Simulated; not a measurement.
# AlFH6O2Si2: one molecule under many settings, part 2 of 2

Gaussian basis; the settings change from run to run.

## 7. PBE/x2c-TZVPPall

Set apart from the defaults: atoms shaken by 0.15 Å, high accuracy.

Contents of in.yaml:

```yaml
crystal:
  periodic: [false, false, false]
  atoms:
    - {symbol: F, position_ang: [-2.933146, 0.134728, -0.148906]}
    - {symbol: Al, position_ang: [-1.148188, 0.059254, -0.190531]}
    - {symbol: O, position_ang: [-0.377541, -1.493457, -0.419072]}
    - {symbol: Si, position_ang: [0.261873, -2.845652, -0.826443]}
    - {symbol: O, position_ang: [-0.381421, 1.285855, 0.104456]}
    - {symbol: Si, position_ang: [0.502853, 2.560877, 0.853946]}
    - {symbol: H, position_ang: [1.758956, -2.616556, -0.786255]}
    - {symbol: H, position_ang: [-0.452614, -3.239692, -1.756038]}
    - {symbol: H, position_ang: [-0.045054, -3.680641, 0.430610]}
    - {symbol: H, position_ang: [2.123234, 2.945870, 0.459194]}
    - {symbol: H, position_ang: [0.354148, 2.830015, 2.247085]}
    - {symbol: H, position_ang: [0.276295, 4.092801, -0.082044]}
basis:
  gaussian: {orbitals: x2c-TZVPPall}
hamiltonian: {xc: {name: PBE}}
accuracy: high
output: {forces: true}
```

Started as:

```console
dft run in.yaml --threads 4 --pin off --events-out ev --progress --plain --max-ram 11315MiB
```

The program printed (excerpt; [...] marks lines left out):

```text
Functional definition: PBE
  name "PBE"
  cite "Perdew, Burke & Ernzerhof, Phys. Rev. Lett. 77, 3865 (1996) doi:10.1103/PhysRevLett.77.3865"
  parent pbe
[...]
5208 factors; integrals over basis functions are off by at most 1.9e-7 eV
[...]
mean field -29299.17466053 eV, -1076.7248090805 hartree, gradient 6.7e-8 eV, S^2 0.000000; 0 other end points of the search recorded, 0 dependent functions left out
[...]
reference -29299.17466619 eV, -1076.7248092886 hartree; 36, 36 occupied and 267, 267 virtual orbitals, 5208 factors
Total energy: -29299.17466619 eV, -1076.7248092886 hartree
Relativity: scalar
Atom 0 at    -2.933146     0.134728    -0.148906 Å, force     2.470053    -0.180570    -0.155847 eV/Å
Atom 1 at    -1.148188     0.059254    -0.190531 Å, force    -6.893721    -9.683349    -1.980520 eV/Å
Atom 2 at    -0.377541    -1.493457    -0.419072 Å, force    -2.388344     5.456547     0.915890 eV/Å
Atom 3 at     0.261873    -2.845652    -0.826443 Å, force     5.046344    -0.269018     6.942546 eV/Å
Atom 4 at    -0.381421     1.285855     0.104456 Å, force     6.568586     9.768071     3.371304 eV/Å
Atom 5 at     0.502853     2.560877     0.853946 Å, force     1.500914     2.841725    -4.626603 eV/Å
Atom 6 at     1.758956    -2.616556    -0.786255 Å, force    -0.162100    -0.445720    -0.698771 eV/Å
Atom 7 at    -0.452614    -3.239692    -1.756038 Å, force    -3.675677    -3.001921    -6.429607 eV/Å
Atom 8 at    -0.045054    -3.680641     0.430610 Å, force     0.352388    -0.297963    -0.629743 eV/Å
Atom 9 at     2.123234     2.945870     0.459194 Å, force    -1.784233    -1.629798     0.675297 eV/Å
Atom 10 at     0.354148     2.830015     2.247085 Å, force    -0.513990    -0.324943     1.143741 eV/Å
Atom 11 at     0.276295     4.092801    -0.082044 Å, force    -0.520221    -2.233061     1.472314 eV/Å
Dipole moment:     0.347953     0.069520     0.016857 e Å
```

It took 26 s on 4 threads of Intel Xeon Platinum 8259CL at 2.50GHz, shared host; peak memory 2.2 GiB.

Largest force 12.244 eV/Å, dipole 1.71 D.

## 8. PBE-QIDH/6-31++G**

Set apart from the defaults: charge +1, multiplicity 2, atoms shaken by 0.08 Å, high accuracy.

Contents of in.yaml:

```yaml
crystal:
  periodic: [false, false, false]
  atoms:
    - {symbol: F, position_ang: [-2.896658, 0.252436, 0.113617]}
    - {symbol: Al, position_ang: [-1.167859, 0.081590, -0.043398]}
    - {symbol: O, position_ang: [-0.528194, -1.454467, -0.423843]}
    - {symbol: Si, position_ang: [0.304135, -2.778229, -0.805259]}
    - {symbol: O, position_ang: [-0.244984, 1.460753, 0.397501]}
    - {symbol: Si, position_ang: [0.576880, 2.805409, 0.867290]}
    - {symbol: H, position_ang: [1.648588, -2.558055, -0.997688]}
    - {symbol: H, position_ang: [-0.250925, -3.326730, -1.881935]}
    - {symbol: H, position_ang: [-0.020674, -3.663598, 0.394328]}
    - {symbol: H, position_ang: [2.118557, 2.382380, 0.559331]}
    - {symbol: H, position_ang: [0.329695, 3.046372, 2.176339]}
    - {symbol: H, position_ang: [0.016876, 3.861903, -0.021479]}
basis:
  gaussian: {orbitals: "6-31++G**"}
total_charge: 1
magnetization: {spin_polarized: true, initial_magnetization: 1}
hamiltonian: {xc: {name: PBE-QIDH}}
accuracy: high
output: {forces: true}
```

Launched as before.

The program printed (excerpt; [...] marks lines left out):

```text
Functional definition: PBE-QIDH
  name "PBE-QIDH"
  cite "Brémond, Sancho-García, Pérez-Jiménez & Adamo, J. Chem. Phys. 141, 031101 (2014) doi:10.1063/1.4890314"
  cite "Perdew, Burke & Ernzerhof, Phys. Rev. Lett. 77, 3865 (1996) doi:10.1103/PhysRevLett.77.3865"
[...]
3261 factors; integrals over basis functions are off by at most 7.6e-9 eV
[...]
mean field -29219.77847660 eV, -1073.8070531380 hartree, gradient 9.2e-8 eV, S^2 0.776080; 6 other end points of the search recorded, 0 dependent functions left out
18 core orbitals not correlated: weight in the atoms' cores, before any rotation towards them, 1.000 or more for the frozen orbitals, at most 0.000 for the correlated occupied ones
reference -29219.77848015 eV, -1073.8070532684 hartree; 18, 17 occupied and 126, 127 virtual orbitals, 3261 factors
second order -23.75958506 eV of doubles, -0.00000000 eV of singles
[...]
Atom 2 at    -0.528194    -1.454467    -0.423843 Å, force    -1.005051     4.241144     0.640423 eV/Å
Atom 3 at     0.304135    -2.778229    -0.805259 Å, force    -0.602943    -1.805973     3.869011 eV/Å
Atom 4 at    -0.244984     1.460753     0.397501 Å, force     1.194915     0.913681     0.161974 eV/Å
Atom 5 at     0.576880     2.805409     0.867290 Å, force    -0.504449    -0.549875    -2.470822 eV/Å
Atom 6 at     1.648588    -2.558055    -0.997688 Å, force     2.335451     0.594192    -0.189176 eV/Å
Atom 7 at    -0.250925    -3.326730    -1.881935 Å, force    -1.493720    -1.477501    -3.278551 eV/Å
Atom 8 at    -0.020674    -3.663598     0.394328 Å, force     0.615755     0.319995    -0.687106 eV/Å
Atom 9 at     2.118557     2.382380     0.559331 Å, force    -0.820107     0.125655    -0.115695 eV/Å
Atom 10 at     0.329695     3.046372     2.176339 Å, force    -0.014019     0.357050     2.916714 eV/Å
Atom 11 at     0.016876     3.861903    -0.021479 Å, force     0.655572    -0.035331    -0.312730 eV/Å
Dipole moment:     1.317962     1.845092     0.324105 e Å
```

It took 1.7 min on 4 threads of Intel Xeon Platinum 8259CL at 2.50GHz, shared host; peak memory 1.4 GiB.

Largest force 4.405 eV/Å, ⟨S²⟩ 0.776.

## 9. revPBE0/aug-cc-pVDZ

Set apart from the defaults: atoms shaken by 0.08 Å.

Contents of in.yaml:

```yaml
crystal:
  periodic: [false, false, false]
  atoms:
    - {symbol: F, position_ang: [-2.858295, 0.097230, -0.267567]}
    - {symbol: Al, position_ang: [-1.064170, 0.152323, 0.044795]}
    - {symbol: O, position_ang: [-0.322978, -1.566101, -0.354384]}
    - {symbol: Si, position_ang: [0.233113, -2.856917, -0.785526]}
    - {symbol: O, position_ang: [-0.246509, 1.501597, 0.445735]}
    - {symbol: Si, position_ang: [0.452104, 2.703804, 0.715123]}
    - {symbol: H, position_ang: [1.706105, -2.747755, -0.917298]}
    - {symbol: H, position_ang: [-0.338016, -3.448448, -1.997815]}
    - {symbol: H, position_ang: [-0.019617, -3.748238, 0.342516]}
    - {symbol: H, position_ang: [2.047194, 2.695851, 0.387812]}
    - {symbol: H, position_ang: [0.324879, 3.187826, 2.197026]}
    - {symbol: H, position_ang: [0.004285, 4.044764, -0.023351]}
basis:
  gaussian: {orbitals: aug-cc-pVDZ}
hamiltonian: {xc: {name: revPBE0}}
```

Launched as before.

The program printed:

```text
Functional definition: revPBE0
  name "revPBE0"
  cite "Zhang & Yang, Phys. Rev. Lett. 80, 890 (1998) doi:10.1103/PhysRevLett.80.890"
  cite "Adamo & Barone, J. Chem. Phys. 110, 6158 (1999) doi:10.1063/1.478522"
  cite "Perdew, Burke & Ernzerhof, Phys. Rev. Lett. 77, 3865 (1996) doi:10.1103/PhysRevLett.77.3865"
  parameter a = 0.25
  parameter kappa = 1.245
  parameter beta = 0.06672455060314922
  exchange = (1 - a)*pbe_x(kappa = kappa, mu = beta*pi^2/3) + a*exact_x
  correlation = pbe_c(beta = beta)
1966 factors; their error is unknown
mean field evaluation 1: about -29242.5127 eV, gradient 8.9e1 eV
mean field evaluation 2: about -29214.3773 eV, gradient 1.5e2 eV
mean field evaluation 4: about -29255.8156 eV, gradient 1.1e1 eV
mean field evaluation 8: about -29256.1907 eV, gradient 1.7e-1 eV
mean field -29256.19078277 eV, -1075.1451807086 hartree, gradient 3.4e-5 eV, S^2 0.000000; 0 other end points of the search recorded, 0 dependent functions left out
reference -29256.19090163 eV, -1075.1451850763 hartree; 36, 36 occupied and 168, 168 virtual orbitals, 1966 factors
Total energy: -29256.19090163 eV, -1075.1451850763 hartree
```

Run time: 5 s. Hardware: 4 threads of Intel Xeon Platinum 8259CL at 2.50GHz, shared host; peak memory 0.62 GiB.

## 10. wB97/def2-SVPD

This run has charge +1, multiplicity 2, coordinates scaled by 1.05, the search for lower states set to full.

Contents of in.yaml:

```yaml
crystal:
  periodic: [false, false, false]
  atoms:
    - {symbol: F, position_ang: [-2.924957, 0.169409, -0.103942]}
    - {symbol: Al, position_ang: [-1.208708, 0.067270, -0.043249]}
    - {symbol: O, position_ang: [-0.435314, -1.454624, -0.407193]}
    - {symbol: Si, position_ang: [0.287767, -2.959191, -0.764769]}
    - {symbol: O, position_ang: [-0.287895, 1.488380, 0.380278]}
    - {symbol: Si, position_ang: [0.576122, 2.899212, 0.801506]}
    - {symbol: H, position_ang: [1.828219, -2.780993, -0.940235]}
    - {symbol: H, position_ang: [-0.310258, -3.536215, -2.085422]}
    - {symbol: H, position_ang: [0.020756, -3.962408, 0.400235]}
    - {symbol: H, position_ang: [2.101751, 2.682448, 0.554565]}
    - {symbol: H, position_ang: [0.346199, 3.227873, 2.309511]}
    - {symbol: H, position_ang: [0.087167, 4.100880, -0.065480]}
basis:
  gaussian: {orbitals: def2-SVPD}
total_charge: 1
magnetization: {spin_polarized: true, initial_magnetization: 1}
hamiltonian: {xc: {name: wB97}}
scf: {lower_state_search: full}
```

The command is unchanged.

The program printed (excerpt; [...] marks lines left out):

```text
Functional definition: wB97
  name "wB97"
  cite "Chai & Head-Gordon, J. Chem. Phys. 128, 084106 (2008) doi:10.1063/1.2834918"
  cite "Becke, J. Chem. Phys. 107, 8554 (1997) doi:10.1063/1.475007"
[...]
  # The coefficients of nought are those of the uniform gas.
[...]
      + integral(e_c_pw_opposite_spin*poly(b97_u_opposite, 1, cos1, cos2, cos3, cos4))
1624 factors; their error is unknown
868 factors; integrals over basis functions are off by at most 2.5e-5 eV
[...]
mean field -29242.69047834 eV, -1074.6490536714 hartree, gradient 8.0e-6 eV, S^2 0.762023; 8 other end points of the search recorded, 0 dependent functions left out
reference -29242.69046008 eV, -1074.6490530006 hartree; 36, 35 occupied and 153, 154 virtual orbitals, 1624 factors
Total energy: -29242.69046008 eV, -1074.6490530006 hartree
```

It took 52 s on 4 threads of Intel Xeon Platinum 8259CL at 2.50GHz, shared host; peak memory 1.3 GiB.

⟨S²⟩ 0.762.

## 11. All runs side by side

| level | charge | multiplicity | geometry | functions | energy (eV) | time |
| --- | --- | --- | --- | --- | --- | --- |
| RPBE/x2c-TZVPPall | 0 | 1 | relaxed | 303 | -29320.685 | 3.9 s |
| r2SCAN0/def2-TZVP | 0 | 1 | relaxed | 240 | -29265.735 | 6.5 s |
| RPA/def2-mTZVP | 0 | 1 | relaxed | 151 | -29218.084 | 2.8 s |
| wB97/aug-pcseg-2 | 0 | 1 | relaxed | 426 | -29271.020 | 99 s |
| PBE/pcseg-2 | 0 | 1 | relaxed | 276 | -29253.500 | 3.7 s |
| PBE/x2c-TZVPPall | 0 | 1 | shaken | 303 | -29299.175 | 26 s |
| PBE-QIDH/6-31++G** | 1 | 2 | shaken | 162 | -29227.698 | 1.7 min |
| revPBE0/aug-cc-pVDZ | 0 | 1 | shaken | 204 | -29256.191 | 5 s |
| wB97/def2-SVPD | 1 | 2 | scaled | 189 | -29242.690 | 52 s |

## 12. Summary of results

The summary covers parts 1 to 2.

| quantity | value |
| --- | --- |
| runs | 9 |
| quickest | RPA/def2-mTZVP, 2.8 s |
| slowest | PBE-QIDH/6-31++G**, 1.7 min |
| spread of total energies, same state and geometry | 102.6 eV |
| dipole, same state and geometry | 1.01 to 1.04 D |

**Reading.** Run time spans a factor of 36, from RPA/def2-mTZVP to PBE-QIDH/6-31++G**. The jobs differ in tasks and options as well as level. The totals spread over 103 eV; they can't be compared across methods or bases. Some of these runs are scalar-relativistic and others not, which shifts the totals of all-electron atoms past neon by several eV an atom and more; core potentials, where a basis has them, take the core out of the total altogether. At the PBE0-D4/def2-TZVP geometry and in the same state, the sound runs without point charges leave forces up to 0.47 eV/Å (PBE/pcseg-2), against 12.2 eV/Å where the atoms were moved.
